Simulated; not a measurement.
# AlHCl4: a trial structure relaxed, part 3 of 4

Where does this trial cell of AlHCl4 go when cell and atoms are let free?

DFT PBE, scalar-relativistic, plane waves, PAW.

## Step 4: Coarse relaxation, continued

The end of the coarse run is made exact in the group found at a tolerance of 0.06 Å and reduced to its primitive cell.

input.yaml reads:

```yaml
crystal:
  lattice:
    - [5.1187627031, 0.0, 0.0]
    - [-2.5593813515, 4.4329785368, 0.0]
    - [0.0, 0.0, 7.1336833859]
  atoms:
    - { symbol: Al, position: [0.6666666667, 0.3333333333, 0.0] }
    - { symbol: H, position: [0.0, 0.0, 0.0] }
    - { symbol: Cl, position: [0.3333333333, 0.6666666667, 0.0] }
    - { symbol: Cl, position: [0.1668199251, 0.3336398502, 0.5] }
    - { symbol: Cl, position: [0.6663601498, 0.8331800749, 0.5] }
    - { symbol: Cl, position: [0.1668199251, 0.8331800749, 0.5] }
basis:
  ecutwfc: 420
kpoints:
  mp_grid: { grid: [6, 6, 4] }
hamiltonian:
  xc: pbe
scf:
  occupations: { method: gaussian, width: 0.1 }
  lower_state_search: "off"
output:
  forces: true
  stress: true
  eigenvalues: true
relax:
  adjacent_minimum: "off"
  f_tol: 0.04
  max_steps: 70
  cell: { stress_tol: 0.4 }
```

Run with:

```bash
$ dft run input.yaml --threads 1 --pin off --max-ram 2560MiB --backend cpu --events-out ev --progress --plain --runs-dir out
```

The log of the run:

```text
Warning: RAYON_NUM_THREADS=1 ignored (pool sized by the plan → 1); use --threads N
Engine: dft, x86_64-unknown-linux-gnu
Pseudopotentials: kind: paw
Pseudopotential: Al, paw, valence charge 3, recommended cutoff 420 eV (normal), Al.paw
Pseudopotential: H, paw, valence charge 1, recommended cutoff 420 eV (normal), H.paw
Pseudopotential: Cl, paw, valence charge 7, recommended cutoff 420 eV (normal), Cl.paw
Functional definition: PBE
  parameter kappa = 0.804
  parameter beta = 0.06672455060314922
  exchange = pbe_x(kappa = kappa, mu = beta*pi^2/3)
  correlation = pbe_c(beta = beta)
Crystal: 6 atoms, lattice volume = 161.873 Å³
Basis set: ecut = 420 eV, 3149 PW (Γ), exchange–correlation on 72×72×96 points (8 copies of the dense FFT grid, shifted against one another)
Bands: 22, of which v1, the nominal top of the filled ones, is band 16 counted from 1 (15 counted from 0)
Symmetry: 12 space group operations
Space group: P-6m2 (ITA 187), of the structure as read, at distance tolerance 5.4e-5 Å
k-points: 21 of 144 (time reversal used)
Non-local potential: Al, projectors of the file, l = 0: 2, l = 1: 2, l = 2: 1
Non-local potential: H, projectors of the file, l = 0: 2, l = 1: 1
Non-local potential: Cl, projectors of the file, l = 0: 2, l = 1: 2, l = 2: 2
PAW form: soft (Blöchl's): semilocal exchange-correlation on the pseudo side does not see the compensation charge
PAW one-centre angular grid: Al, 110 points (default); XC on 64 Gauss nodes
PAW one-centre angular grid: H, 110 points (default); XC on 64 Gauss nodes
PAW one-centre angular grid: Cl, 110 points (default); XC on 64 Gauss nodes
Initial density: superposition of atomic densities (neutral atoms: chi_scale 0, normalization atom), corrected by the library's trained network
Initial wavefunctions: pseudopotential atomic-orbital guess
Functional: x = pbe(κ = 0.804, μ = 0.2195149727645171), c = pbe(β = 0.06672455060314922)
SCF iter   1: F=—  HF=-4867.991088 eV  |F-HF|=—  |Δ(HF+E_count)|=         —  Δρ=4.03e-3  dr2=5.61e-2  ethr=1.77e-3  ⟨swp⟩=7.7  Hψ=2565  notcnv=0
preconditioner: auto → LDOS  [metal: Δε(μ)=0.010 eV  Ē_g=8.970 eV  σ=0.100 eV  W_gap=0.06  n_scr=22 (ndim 8)  ℏωp=16.4 eV  f_vac=0.034  D(μ)=8.90/eV (n_scr^D=96)  β→1.0]
SCF iter   2: F=—  HF=-4867.988643 eV  |F-HF|=—  |Δ(HF+E_count)|=   2.45e-3  Δρ=2.18e-3  dr2=1.70e-2  ethr=1.75e-4  ⟨swp⟩=1.2  Hψ=635  notcnv=0  defer=6
SCF iter   3: F=—  HF=-4867.987750 eV  |F-HF|=—  |Δ(HF+E_count)|=   8.93e-4  Δρ=1.14e-3  dr2=3.76e-3  ethr=5.30e-5  ⟨swp⟩=1.0  Hψ=447  notcnv=0  defer=6
SCF iter   4: F=—  HF=-4867.987540 eV  |F-HF|=—  |Δ(HF+E_count)|=   2.10e-4  Δρ=9.72e-4  dr2=2.74e-3  ethr=1.17e-5  ⟨swp⟩=2.0  Hψ=676  notcnv=0  defer=6
SCF iter   5: F=—  HF=-4867.987177 eV  |F-HF|=—  |Δ(HF+E_count)|=   3.64e-4  Δρ=4.45e-4  dr2=5.06e-4  ethr=8.56e-6  ⟨swp⟩=2.0  Hψ=676  notcnv=0  defer=6
SCF iter   6: F=—  HF=-4867.987165 eV  |F-HF|=—  |Δ(HF+E_count)|=   1.16e-5  Δρ=2.45e-4  dr2=1.58e-4  ethr=1.58e-6  ⟨swp⟩=2.5  Hψ=653  notcnv=0  defer=6
SCF iter   7: F=—  HF=-4867.987188 eV  |F-HF|=—  |Δ(HF+E_count)|=   2.26e-5  Δρ=1.28e-4  dr2=5.17e-5  ethr=4.94e-7  ⟨swp⟩=2.0  Hψ=580  notcnv=0  defer=6
SCF iter   8: F=—  HF=-4867.987230 eV  |F-HF|=—  |Δ(HF+E_count)|=   4.23e-5  Δρ=7.04e-5  dr2=1.73e-5  ethr=1.62e-7  ⟨swp⟩=1.0  Hψ=447  notcnv=0  defer=6
SCF iter   9: F=—  HF=-4867.987227 eV  |F-HF|=—  |Δ(HF+E_count)|=   2.86e-6  Δρ=1.48e-5  dr2=6.91e-7  ethr=5.42e-8  ⟨swp⟩=1.4  Hψ=458  notcnv=0  defer=6
SCF iter  10: F=-4867.987227 eV  HF=-4867.987227 eV  |F-HF|=1.04e-8  |Δ(HF+E_count)|=   3.20e-8  Δρ=2.60e-6  dr2=9.28e-9  ethr=3.13e-10  ⟨swp⟩=6.9  Hψ=2151  notcnv=0
SCF 1 converged in 10 iterations: F = -4867.987227 eV  dr2 = 9.28e-9
relax step   1: F+E_penalty+E_count = -4867.98722742 eV  Δ(F+E_penalty+E_count) = +0.000e0 eV  max|allowed force component| = 2.177e-2 eV/Å  Δτ_max = 0.0000 Å  P = -0.894 GPa  Ω = 161.873 Å³  (10 SCF iters, dr2 threshold 1.00e-7 eV, accepted)
Crystal: 6 atoms, lattice volume = 161.931 Å³
Basis set: ecut = 420 eV, 3163 PW (Γ), exchange–correlation on 72×72×96 points (8 copies of the dense FFT grid, shifted against one another)
Initial density: handed on by an earlier stage of this run
Initial wavefunctions: those handed on with the density
iter 1 solved again at ethr=3.84e-4 eV; its pass at ethr=3.10e-3 eV (dr2=1.23e-1 eV) is discarded
SCF iter   1: F=—  HF=-4868.039979 eV  |F-HF|=—  |Δ(HF+E_count)|=         —  Δρ=4.98e-3  dr2=1.23e-1  ethr=3.84e-4  ⟨swp⟩=1.0  Hψ=2670  notcnv=0
preconditioner: auto → LDOS  [metal: Δε(μ)=0.045 eV  Ē_g=8.862 eV  σ=0.100 eV  W_gap=0.24  n_scr=22 (ndim 8)  ℏωp=16.2 eV  f_vac=0.035  D(μ)=6.60/eV (n_scr^D=54)  β→1.0]
SCF iter   2: F=—  HF=-4868.032275 eV  |F-HF|=—  |Δ(HF+E_count)|=   7.70e-3  Δρ=2.61e-3  dr2=4.31e-2  ethr=3.84e-4  ⟨swp⟩=1.4  Hψ=470  notcnv=0
SCF iter   3: F=—  HF=-4868.031250 eV  |F-HF|=—  |Δ(HF+E_count)|=   1.02e-3  Δρ=1.80e-3  dr2=1.04e-2  ethr=1.35e-4  ⟨swp⟩=1.0  Hψ=462  notcnv=0
SCF iter   4: F=—  HF=-4868.030824 eV  |F-HF|=—  |Δ(HF+E_count)|=   4.26e-4  Δρ=1.03e-3  dr2=4.67e-3  ethr=3.24e-5  ⟨swp⟩=1.0  Hψ=462  notcnv=0
SCF iter   5: F=—  HF=-4868.030473 eV  |F-HF|=—  |Δ(HF+E_count)|=   3.51e-4  Δρ=5.73e-4  dr2=1.63e-3  ethr=1.46e-5  ⟨swp⟩=1.0  Hψ=486  notcnv=0
SCF iter   6: F=—  HF=-4868.030341 eV  |F-HF|=—  |Δ(HF+E_count)|=   1.32e-4  Δρ=2.35e-4  dr2=1.82e-4  ethr=5.09e-6  ⟨swp⟩=1.0  Hψ=462  notcnv=0
SCF iter   7: F=—  HF=-4868.030364 eV  |F-HF|=—  |Δ(HF+E_count)|=   2.24e-5  Δρ=1.23e-4  dr2=6.35e-5  ethr=5.70e-7  ⟨swp⟩=2.0  Hψ=764  notcnv=0
SCF iter   8: F=—  HF=-4868.030354 eV  |F-HF|=—  |Δ(HF+E_count)|=   9.12e-6  Δρ=7.02e-5  dr2=1.61e-5  ethr=1.99e-7  ⟨swp⟩=2.2  Hψ=585  notcnv=0
SCF iter   9: F=—  HF=-4868.030353 eV  |F-HF|=—  |Δ(HF+E_count)|=   1.74e-6  Δρ=2.37e-5  dr2=2.20e-6  ethr=5.03e-8  ⟨swp⟩=2.0  Hψ=516  notcnv=0
SCF iter  10: F=-4868.030353 eV  HF=-4868.030353 eV  |F-HF|=8.85e-8  |Δ(HF+E_count)|=   4.89e-9  Δρ=5.95e-6  dr2=1.35e-7  ethr=1.87e-9  ⟨swp⟩=6.2  Hψ=2006  notcnv=0
SCF 2 converged in 10 iterations: F = -4868.030353 eV  dr2 = 1.35e-7
relax step   2: F+E_penalty+E_count = -4868.03035258 eV  Δ(F+E_penalty+E_count) = -4.313e-2 eV  max|allowed force component| = 2.771e-4 eV/Å  Δτ_max = 0.0010 Å  P = -0.285 GPa  Ω = 161.931 Å³  energy of the carried Pulay correction = +2.589e-5 eV  (10 SCF iters, dr2 threshold 6.00e-7 eV, accepted)
Crystal: 6 atoms, lattice volume = 164.696 Å³
Basis set: ecut = 420 eV, 3271 PW (Γ), exchange–correlation on 72×72×96 points (8 copies of the dense FFT grid, shifted against one another)
iter 1 solved again at ethr=1.22e-4 eV; its pass at ethr=3.10e-3 eV (dr2=3.92e-2 eV) is discarded
SCF iter   1: F=—  HF=-4868.054274 eV  |F-HF|=—  |Δ(HF+E_count)|=         —  Δρ=3.20e-3  dr2=3.91e-2  ethr=1.22e-4  ⟨swp⟩=1.2  Hψ=2820  notcnv=0
preconditioner: auto → LDOS  [metal: Δε(μ)=0.048 eV  Ē_g=8.692 eV  σ=0.100 eV  W_gap=0.26  n_scr=22 (ndim 8)  ℏωp=15.9 eV  f_vac=0.070  D(μ)=7.24/eV (n_scr^D=54)  β→1.0]
SCF iter   2: F=—  HF=-4868.050908 eV  |F-HF|=—  |Δ(HF+E_count)|=   3.37e-3  Δρ=1.54e-3  dr2=6.63e-3  ethr=1.22e-4  ⟨swp⟩=1.0  Hψ=462  notcnv=0
SCF iter   3: F=—  HF=-4868.050847 eV  |F-HF|=—  |Δ(HF+E_count)|=   6.17e-5  Δρ=1.07e-3  dr2=3.32e-3  ethr=2.07e-5  ⟨swp⟩=1.0  Hψ=462  notcnv=0
SCF iter   4: F=—  HF=-4868.050658 eV  |F-HF|=—  |Δ(HF+E_count)|=   1.89e-4  Δρ=8.39e-4  dr2=2.03e-3  ethr=1.04e-5  ⟨swp⟩=1.0  Hψ=473  notcnv=0
SCF iter   5: F=—  HF=-4868.050471 eV  |F-HF|=—  |Δ(HF+E_count)|=   1.87e-4  Δρ=3.40e-4  dr2=3.46e-4  ethr=6.34e-6  ⟨swp⟩=2.4  Hψ=715  notcnv=0
SCF iter   6: F=—  HF=-4868.050385 eV  |F-HF|=—  |Δ(HF+E_count)|=   8.62e-5  Δρ=1.58e-4  dr2=8.92e-5  ethr=1.08e-6  ⟨swp⟩=2.0  Hψ=693  notcnv=0
SCF iter   7: F=—  HF=-4868.050380 eV  |F-HF|=—  |Δ(HF+E_count)|=   4.82e-6  Δρ=7.65e-5  dr2=2.43e-5  ethr=2.79e-7  ⟨swp⟩=2.1  Hψ=712  notcnv=0
SCF iter   8: F=—  HF=-4868.050375 eV  |F-HF|=—  |Δ(HF+E_count)|=   5.79e-6  Δρ=3.46e-5  dr2=4.37e-6  ethr=7.61e-8  ⟨swp⟩=2.0  Hψ=524  notcnv=0
SCF iter   9: F=-4868.050374 eV  HF=-4868.050374 eV  |F-HF|=6.81e-9  |Δ(HF+E_count)|=   5.21e-7  Δρ=6.76e-6  dr2=1.25e-7  ethr=1.87e-9  ⟨swp⟩=4.0  Hψ=2183  notcnv=0
SCF 3 converged in 9 iterations: F = -4868.050374 eV  dr2 = 1.25e-7
relax step   3: F+E_penalty+E_count = -4868.05037406 eV  Δ(F+E_penalty+E_count) = -2.002e-2 eV  max|allowed force component| = 1.790e-2 eV/Å  Δτ_max = 0.0008 Å  P = +0.316 GPa  Ω = 164.696 Å³  energy of the carried Pulay correction = -1.481e-4 eV  (9 SCF iters, dr2 threshold 6.00e-7 eV, accepted)
[... 16 lines left out ...]
relax step   4: F+E_penalty+E_count = -4868.05501750 eV  Δ(F+E_penalty+E_count) = -4.643e-3 eV  max|allowed force component| = 2.462e-2 eV/Å  Δτ_max = 0.0017 Å  P = +0.244 GPa  Ω = 167.929 Å³  energy of the carried Pulay correction = -3.816e-4 eV  (11 SCF iters, accepted)
[... 17 lines left out ...]
relax step   5: F+E_penalty+E_count = -4868.05908566 eV  Δ(F+E_penalty+E_count) = -4.068e-3 eV  max|allowed force component| = 7.069e-2 eV/Å  Δτ_max = 0.0039 Å  P = +0.016 GPa  Ω = 175.186 Å³  energy of the carried Pulay correction = -8.915e-4 eV  (11 SCF iters, accepted)
[... 12 lines left out ...]
relax step   6: F+E_penalty+E_count = -4868.05933377 eV  Δ(F+E_penalty+E_count) = -2.481e-4 eV  max|allowed force component| = 2.599e-2 eV/Å  Δτ_max = 0.0040 Å  P = -0.017 GPa  Ω = 176.355 Å³  energy of the carried Pulay correction = -9.713e-4 eV  (8 SCF iters, dr2 threshold 3.12e-7 eV, accepted)
Basis set: ecut = 420 eV, 3441 PW (Γ), exchange–correlation on 72×72×120 points (8 copies of the dense FFT grid, shifted against one another)
Initial wavefunctions: pseudopotential atomic-orbital guess (no wavefunctions were taken with the density)
iter 1 solved again at ethr=1.46e-7 eV; its pass at ethr=3.10e-3 eV (dr2=4.68e-5 eV) is discarded
SCF iter   1: F=—  HF=-4868.062069 eV  |F-HF|=—  |Δ(HF+E_count)|=         —  Δρ=2.27e-4  dr2=1.93e-5  ethr=1.46e-7  ⟨swp⟩=3.1  Hψ=3784  notcnv=0
preconditioner: auto → LDOS  [metal: Δε(μ)=0.044 eV  Ē_g=8.930 eV  σ=0.100 eV  W_gap=0.24  n_scr=22 (ndim 8)  ℏωp=15.6 eV  f_vac=0.132  D(μ)=8.07/eV (n_scr^D=66)  β→1.0]
SCF iter   2: F=—  HF=-4868.063402 eV  |F-HF|=—  |Δ(HF+E_count)|=   1.33e-3  Δρ=3.49e-5  dr2=3.56e-6  ethr=6.02e-8  ⟨swp⟩=2.0  Hψ=680  notcnv=0
SCF iter   3: F=—  HF=-4868.063348 eV  |F-HF|=—  |Δ(HF+E_count)|=   5.44e-5  Δρ=2.15e-5  dr2=1.41e-6  ethr=1.11e-8  ⟨swp⟩=1.0  Hψ=462  notcnv=0
SCF iter   4: F=—  HF=-4868.063348 eV  |F-HF|=—  |Δ(HF+E_count)|=   7.03e-8  Δρ=1.55e-5  dr2=7.63e-7  ethr=4.39e-9  ⟨swp⟩=1.0  Hψ=462  notcnv=0
SCF iter   5: F=—  HF=-4868.063348 eV  |F-HF|=—  |Δ(HF+E_count)|=   4.57e-8  Δρ=7.63e-6  dr2=1.91e-7  ethr=2.39e-9  ⟨swp⟩=2.3  Hψ=679  notcnv=0
SCF iter   6: F=—  HF=-4868.063348 eV  |F-HF|=—  |Δ(HF+E_count)|=   4.65e-8  Δρ=3.41e-6  dr2=4.73e-8  ethr=5.97e-10  ⟨swp⟩=2.0  Hψ=690  notcnv=0
SCF iter   7: F=—  HF=-4868.063348 eV  |F-HF|=—  |Δ(HF+E_count)|=   4.64e-9  Δρ=2.18e-6  dr2=1.94e-8  ethr=1.48e-10  ⟨swp⟩=1.7  Hψ=654  notcnv=0
SCF iter   8: F=-4868.063348 eV  HF=-4868.063348 eV  |F-HF|=1.38e-9  |Δ(HF+E_count)|=   4.29e-9  Δρ=8.11e-7  dr2=2.67e-9  ethr=1.20e-11  ⟨swp⟩=3.0  Hψ=1602  notcnv=0
SCF 7 converged in 8 iterations: F = -4868.063348 eV  dr2 = 2.67e-9
relax step   7: F+E_penalty+E_count = -4868.06334783 eV  Δ(F+E_penalty+E_count) = -4.014e-3 eV  max|allowed force component| = 2.605e-2 eV/Å  Δτ_max = 0.0000 Å  P = +0.010 GPa  Ω = 176.355 Å³  stress off target by 6.89e-2 GPa  SCF on the basis re-selected at this cell (its energy is not comparable with the rows above)  (8 SCF iters)
basis re-selected at this cell: Δ(F+E_penalty+E_count) = -4.014e-3 eV, ΔP = +0.026 GPa vs the last step (what re-selecting the basis moved, of the pressure what is left beyond the Pulay correction that the steps carried, after the strain that the cell walked since its last selection, with what the two solves' SCF thresholds leave and, on support functions, any second-order correction that the steps lacked; it is no measure of the basis error at this ecutwfc). The dense FFT grid was sized anew with the basis: this SCF ran on 36×36×60 points, the steps before it on 36×36×48, so part of this shift can come from that change (see relax.cell in the input reference). This SCF's stress stands 6.89e-2 GPa from its target on what of the cell is left free (relax.cell.stress_tol is 4.00e-1 GPa) and its largest allowed force component is 2.61e-2 eV/Å (relax.f_tol is 4.00e-2 eV/Å): within both
SCF converged after 8 iterations
Free energy (F): -4868.063348 eV
Harris-Foulkes:  -4868.063348 eV  (|F-HF|=1.38e-9)
Internal energy: -4868.022936 eV  (E = F + TS)
E sigma→0 (E₀):  -4868.043142 eV
Entropy (-TS):   -0.040412 eV (-6.735 meV/atom)
Fermi energy:    0.813569 eV
--- Per-component energies (eV) ---
  E_band       = -171.869272
  E_kinetic    = 665.384505
  E_local      = -1621.927899  (includes V_loc(G=0)·N_el)
  E_nonlocal   = 127.362264
  E_hartree    = 581.759208
  E_xc         = -469.125255
  E_vxc        = -517.688844  (∫ρ·V_xc dr)
  E_paw        = -3101.913016  (= ΣΔE_a)
  E_vpaw       = 11.482377  (= ΣTr[D̂ρ^β])
  E_aug_tail   = -0.000526  (compensation charges beyond the density's cutoff)
  E_ewald      = -1049.562216
  E_smearing   = -0.040412  (= −TS)
  E_closure    = -0.000000  (closes the sum)
  Σ components = -4868.063348   (vs F -4868.063348, Δ=0.00e0)
--- Forces (eV/Å), atoms counted from 1 ---
  atom   1  Al    -0.00000000    -0.00000000     0.00000000
  atom   2  H     -0.00000000    -0.00000000     0.00000000
  atom   3  Cl     0.00000000     0.00000000     0.00000000
  atom   4  Cl     0.00000000     0.02605006     0.00000000
  atom   5  Cl    -0.02256001    -0.01302503     0.00000000
  atom   6  Cl     0.02256001    -0.01302503     0.00000000
  max |Σ_I F_I| component: 3.82e-17 eV/Å
--- Stress (GPa, compression-positive) ---
       -0.019855      -0.000000       0.000000
       -0.000000      -0.019855       0.000000
        0.000000       0.000000       0.068876
  P = ⅓ Tr σ = 0.0097 GPa (0.097 kbar)
--- Band table (eV; the first three rows and the last of 21) ---
  k-point 0: bands = ["-16.7186", "-13.6369", "-13.3132", "-13.3132", "-7.3313", "-4.5439", "-4.5439", "-3.8660", "-2.3050", "-2.1705", "-2.1705", "-1.5509", "-1.0761", "-1.0761", "1.3485", "1.5524", "2.3357", "2.3357", "3.7815", "4.2075", "4.2075", "5.5014"]
  k-point 1: bands = ["-16.7186", "-13.6372", "-13.3132", "-13.3132", "-7.3315", "-4.5438", "-4.5438", "-3.8581", "-2.2721", "-2.1739", "-2.1739", "-1.6006", "-1.0717", "-1.0717", "1.3485", "1.5533", "2.3358", "2.3358", "3.5784", "4.2022", "4.2022", "5.9675"]
  k-point 2: bands = ["-16.7185", "-13.6375", "-13.3132", "-13.3132", "-7.3316", "-4.5436", "-4.5436", "-3.8502", "-2.2330", "-2.1772", "-2.1772", "-1.6567", "-1.0674", "-1.0674", "1.3485", "1.5543", "2.3359", "2.3359", "3.4276", "4.1970", "4.1970", "6.3892"]
  k-point 20: bands = ["-15.4322", "-15.4177", "-13.5816", "-13.4790", "-4.1867", "-4.1842", "-3.6764", "-3.5065", "-3.0999", "-2.6540", "-2.5809", "-1.4766", "-1.1962", "-0.6601", "-0.6583", "0.2504", "0.6618", "0.7849", "3.3983", "4.0645", "6.4549", "6.8670"]
--- Relaxed structure (6 steps of the walk, 6 accepted, 1 SCFs on fresh bases) ---
  F+E_penalty+E_count = -4868.06334783 eV   max|allowed force component| = 2.605e-2 eV/Å   (the final SCF, on the basis selected at the relaxed cell)
  cell:  # Å, volume = 176.3554 Å³
    - [5.020092139789493, -2.8310987874334594e-11, 0.0]
    - [-2.5100460698702283, 4.347527322410437, 0.0]
    - [0.0, 0.0, 8.080434531690793]
  atoms:
    - { symbol: Al, position: [0.6666666666666666, 0.3333333333333332, 0.0] }
    - { symbol: H, position: [-1.9142805139416394e-20, 4.076274238046303e-21, 0.0] }
    - { symbol: Cl, position: [0.3333333333333332, 0.6666666666666665, 0.0] }
    - { symbol: Cl, position: [0.16658316152271022, 0.33316632304542043, 0.49999999999999994] }
    - { symbol: Cl, position: [0.6668336769545793, 0.8334168384772895, 0.49999999999999994] }
    - { symbol: Cl, position: [0.16658316152271013, 0.8334168384772894, 0.49999999999999994] }
```

Wall time 78 s (1 thread of Intel Xeon at 2.70GHz, shared host); peak memory 0.42 GiB.

Relaxation path:

| step | E - E(step 1) (eV/cell) | largest force component (eV/Å) | pressure (GPa) | volume (Å³) |
| --- | --- | --- | --- | --- |
| 1 | 0.0000 | 0.0218 | -0.89 | 161.87 |
| 2 | -0.0431 | 0.0003 | -0.29 | 161.93 |
| 3 | -0.0631 | 0.0179 | 0.32 | 164.70 |
| 4 | -0.0678 | 0.0246 | 0.24 | 167.93 |
| 5 | -0.0719 | 0.0707 | 0.02 | 175.19 |
| 6 | -0.0721 | 0.0260 | -0.02 | 176.36 |
| 7 | -0.0761 | 0.0261 | 0.01 | 176.36 |

Step 1 is the start. Step 7 repeats the geometry before it on a plane-wave basis chosen anew for that cell, so its energy need not be comparable with the rows above.

|  | before | after | change |
| --- | --- | --- | --- |
| a (Å) | 5.119 | 5.020 | -1.9 % |
| b (Å) | 5.119 | 5.020 | -1.9 % |
| c (Å) | 7.134 | 8.080 | +13.3 % |
| volume (Å³/atom) | 26.98 | 29.39 | +8.9 % |
| shortest distance (Å) | 2.557 | 2.509 | -1.9 % |
| space group (0.01 Å) | P-6m2 | P-6m2 | same |

The end holds layers, chains or molecules that no bond joins, and this functional has no dispersion term, so the space between them comes out too large.

Forces and stress were held to the start's 12 operations: a distortion of lower symmetry was not tested.

(Part 3 of 4 ends here.)
